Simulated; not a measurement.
# InSe: response properties

This session takes InSe and sets out to derive Grüneisen parameters and follow cell and modes under pressure.

A COD entry behind a cell of this session may itself be a prediction, so a difference from it is no test against experiment.

Program: an electronic-structure code. Level of theory: DFT LDA, scalar-relativistic, plane waves, PAW. These are calculated values, not measurements.

2 further runs of the same task are left out: 2 set aside as unsound or not needed.

**1. The structure to begin with**

The structure is trigonal, space group R3m (No. 160). Conventional cell: a = 3.973 Å, b = 3.973 Å, c = 24.389 Å, α = 90.00°, β = 90.00°, γ = 120.00°. In (site symmetry 3m) has 3 Se at 2.62 Å and 1 In at 2.74 Å in its first shell of neighbours. Se (site symmetry 3m) is surrounded by 3 In at 2.62 Å.

As a file:

```
In Se
1.0
     1.98667    1.14701    8.12979
    -1.98667    1.14701    8.12979
     0.00000   -2.29401    8.12979
In Se
2 2
Direct
  0.99989 0.99989 0.99989
  0.11232 0.11232 0.11232
  0.61457 0.61457 0.61457
  0.83091 0.83091 0.83091
```

This cell was relaxed beforehand with the same method: volume 27.79 Å³/atom, gap on the mesh 0.20 eV.

**2. Phonons at Γ, at rest**

input.yaml

```yaml
crystal:
  lattice:
    - [1.9866734633, 1.1470064589, 8.1297930932]
    - [-1.9866734633, 1.1470064589, 8.1297930932]
    - [0.0, -2.2940129177, 8.1297930932]
  atoms:
    - { symbol: In, position: [-0.0001057046, -0.0001057046, -0.0001057046] }
    - { symbol: In, position: [0.1123249906, 0.1123249906, 0.1123249906] }
    - { symbol: Se, position: [0.6145725443, 0.6145725443, 0.6145725443] }
    - { symbol: Se, position: [0.8309081696, 0.8309081696, 0.8309081696] }
basis:
  ecutwfc: 420
kpoints:
  mp_grid: { grid: [12, 12, 12] }
hamiltonian:
  xc: lda
scf:
  occupations: { method: gaussian, width: 0.01 }
output:
  eigenvalues: true
phonons:
  method: dfpt
  eigenvectors: true
```

On the command line:

```sh
$ dft run input.yaml --threads 2 --pin off --max-ram 6144MiB --backend cpu --events-out ev --progress --plain --runs-dir out
```

The program printed:

```text
Warning: RAYON_NUM_THREADS=2 ignored (pool sized by the plan → 2); use --threads N
Engine: dft, x86_64-unknown-linux-gnu
Pseudopotentials: kind: paw
Pseudopotential: In, paw, valence charge 13, recommended cutoff 420 eV (normal), In.paw
Pseudopotential: Se, paw, valence charge 16, recommended cutoff 420 eV (normal), Se.paw
Functional definition: SPW92
  exchange = slater_x
  correlation = pw_c
Crystal: 4 atoms, lattice volume = 111.153 Å³
Basis set: ecut = 420 eV, 2193 PW (Γ), exchange–correlation on 120×120×120 points (8 copies of the dense FFT grid, shifted against one another)
Bands: 35, of which v1, the nominal top of the filled ones, is band 29 counted from 1 (28 counted from 0)
Symmetry: 6 space group operations
k-points: 476 of 1728 (irreducible under 2 space group operations, time reversal used)
Non-local potential: In, projectors of the file, l = 0: 2, l = 1: 2, l = 2: 2, l = 3: 2
Non-local potential: Se, projectors of the file, l = 0: 2, l = 1: 2, l = 2: 3, l = 3: 1
PAW form: soft (Blöchl's): semilocal exchange-correlation on the pseudo side does not see the compensation charge
PAW frozen core: In, regenerated for the run's functional, and the local potential with it (the file was generated under x = pbe(κ = 0.804, μ = 0.2195149727645171), c = pbe(β = 0.06672455060314922))
PAW frozen core: Se, regenerated for the run's functional, and the local potential with it (the file was generated under x = pbe(κ = 0.804, μ = 0.2195149727645171), c = pbe(β = 0.06672455060314922))
PAW one-centre angular grid: In, 590 points (default); XC on 64 Gauss nodes
PAW one-centre angular grid: Se, 590 points (default); XC on 64 Gauss nodes
Initial density: superposition of atomic densities (neutral atoms: chi_scale 0, normalization atom), corrected by the library's trained network
Initial wavefunctions: pseudopotential atomic-orbital guess
Functional: x = slater, c = lda
SCF iter   1: F=—  HF=-21682.768387 eV  |F-HF|=—  |Δ(HF+E_count)|=         —  Δρ=6.95e-3  dr2=5.78e-2  ethr=1.77e-3  ⟨swp⟩=6.9  Hψ=72971  notcnv=0
preconditioner: auto → Resta (q_TF=auto, 2.448 Å⁻¹)  ε∞=3.4  [insulator: Δε(μ)=0.178 eV  Ē_g=13.931 eV  σ=0.010 eV  W_gap=1.00  n_scr=30 (ndim 8)  ℏωp=21.7 eV  f_vac=0.063  D(μ)=0.00/eV (n_scr^D=0)  ε∞_Penn≈3.4]
SCF iter   2: F=—  HF=-21682.753970 eV  |F-HF|=—  |Δ(HF+E_count)|=   1.44e-2  Δρ=2.91e-3  dr2=5.18e-3  ethr=9.97e-5  ⟨swp⟩=3.9  Hψ=32356  notcnv=0  defer=542
SCF iter   3: F=—  HF=-21682.752842 eV  |F-HF|=—  |Δ(HF+E_count)|=   1.13e-3  Δρ=9.38e-4  dr2=7.46e-4  ethr=8.94e-6  ⟨swp⟩=2.0  Hψ=27476  notcnv=0  defer=542
SCF iter   4: F=—  HF=-21682.752748 eV  |F-HF|=—  |Δ(HF+E_count)|=   9.47e-5  Δρ=2.40e-4  dr2=6.05e-5  ethr=1.29e-6  ⟨swp⟩=2.0  Hψ=20180  notcnv=0  defer=542
SCF iter   5: F=—  HF=-21682.752748 eV  |F-HF|=—  |Δ(HF+E_count)|=   5.32e-7  Δρ=4.67e-5  dr2=2.45e-6  ethr=1.04e-7  ⟨swp⟩=2.9  Hψ=28795  notcnv=0  defer=542
SCF iter   6: F=—  HF=-21682.752760 eV  |F-HF|=—  |Δ(HF+E_count)|=   1.14e-5  Δρ=9.47e-6  dr2=1.39e-7  ethr=4.23e-9  ⟨swp⟩=2.0  Hψ=29223  notcnv=0  defer=542
SCF iter   7: F=—  HF=-21682.752760 eV  |F-HF|=—  |Δ(HF+E_count)|=   3.22e-8  Δρ=3.77e-6  dr2=2.15e-8  ethr=2.40e-10  ⟨swp⟩=2.0  Hψ=29922  notcnv=0  defer=542
SCF iter   8: F=—  HF=-21682.752760 eV  |F-HF|=—  |Δ(HF+E_count)|=   5.74e-9  Δρ=1.06e-6  dr2=1.72e-9  ethr=3.71e-11  ⟨swp⟩=2.0  Hψ=28970  notcnv=0  defer=542
SCF iter   9: F=—  HF=-21682.752760 eV  |F-HF|=—  |Δ(HF+E_count)|=  8.08e-10  Δρ=3.49e-7  dr2=2.07e-10  ethr=2.97e-12  ⟨swp⟩=2.0  Hψ=29049  notcnv=0  defer=542
SCF iter  10: F=—  HF=-21682.752760 eV  |F-HF|=—  |Δ(HF+E_count)|=  1.09e-11  Δρ=1.37e-7  dr2=3.50e-11  ethr=1.00e-12  ⟨swp⟩=2.1  Hψ=29830  notcnv=0  defer=542
SCF iter  11: F=-21682.752760 eV  HF=-21682.752760 eV  |F-HF|=3.64e-12  |Δ(HF+E_count)|=  1.09e-11  Δρ=4.52e-8  dr2=3.05e-12  ethr=1.00e-12  ⟨swp⟩=10.8  Hψ=85340  notcnv=0
SCF 1 converged in 11 iterations: F = -21682.752760 eV  dr2 = 3.05e-12
DFPT response loops at Γ: preconditioner auto → Resta (q_TF=auto, 2.448 Å⁻¹)  ε∞=17.4 (no band partly filled); β = 1.00, the filter's whole step (`scf.mixing.beta` (0.50) is not read by the response loops at its default; to damp them type it under 1.00, their step now; it binds the ground state too); Broyden in place of MSR1
the response loops of the zone centre start from zero, take more passes and end by a threshold: the memory limit or budget leaves too little room for the subspace of the ground state's own states beside the solves, or none could be made (phonons.method)
```

It took 15 min on 2 threads of Intel Xeon Platinum 8259CL at 2.50GHz (Skylake/Cascade Lake), shared host.

Time ran out before the run ended; nothing from it is used below.

(Continued in part 2 of 4.)
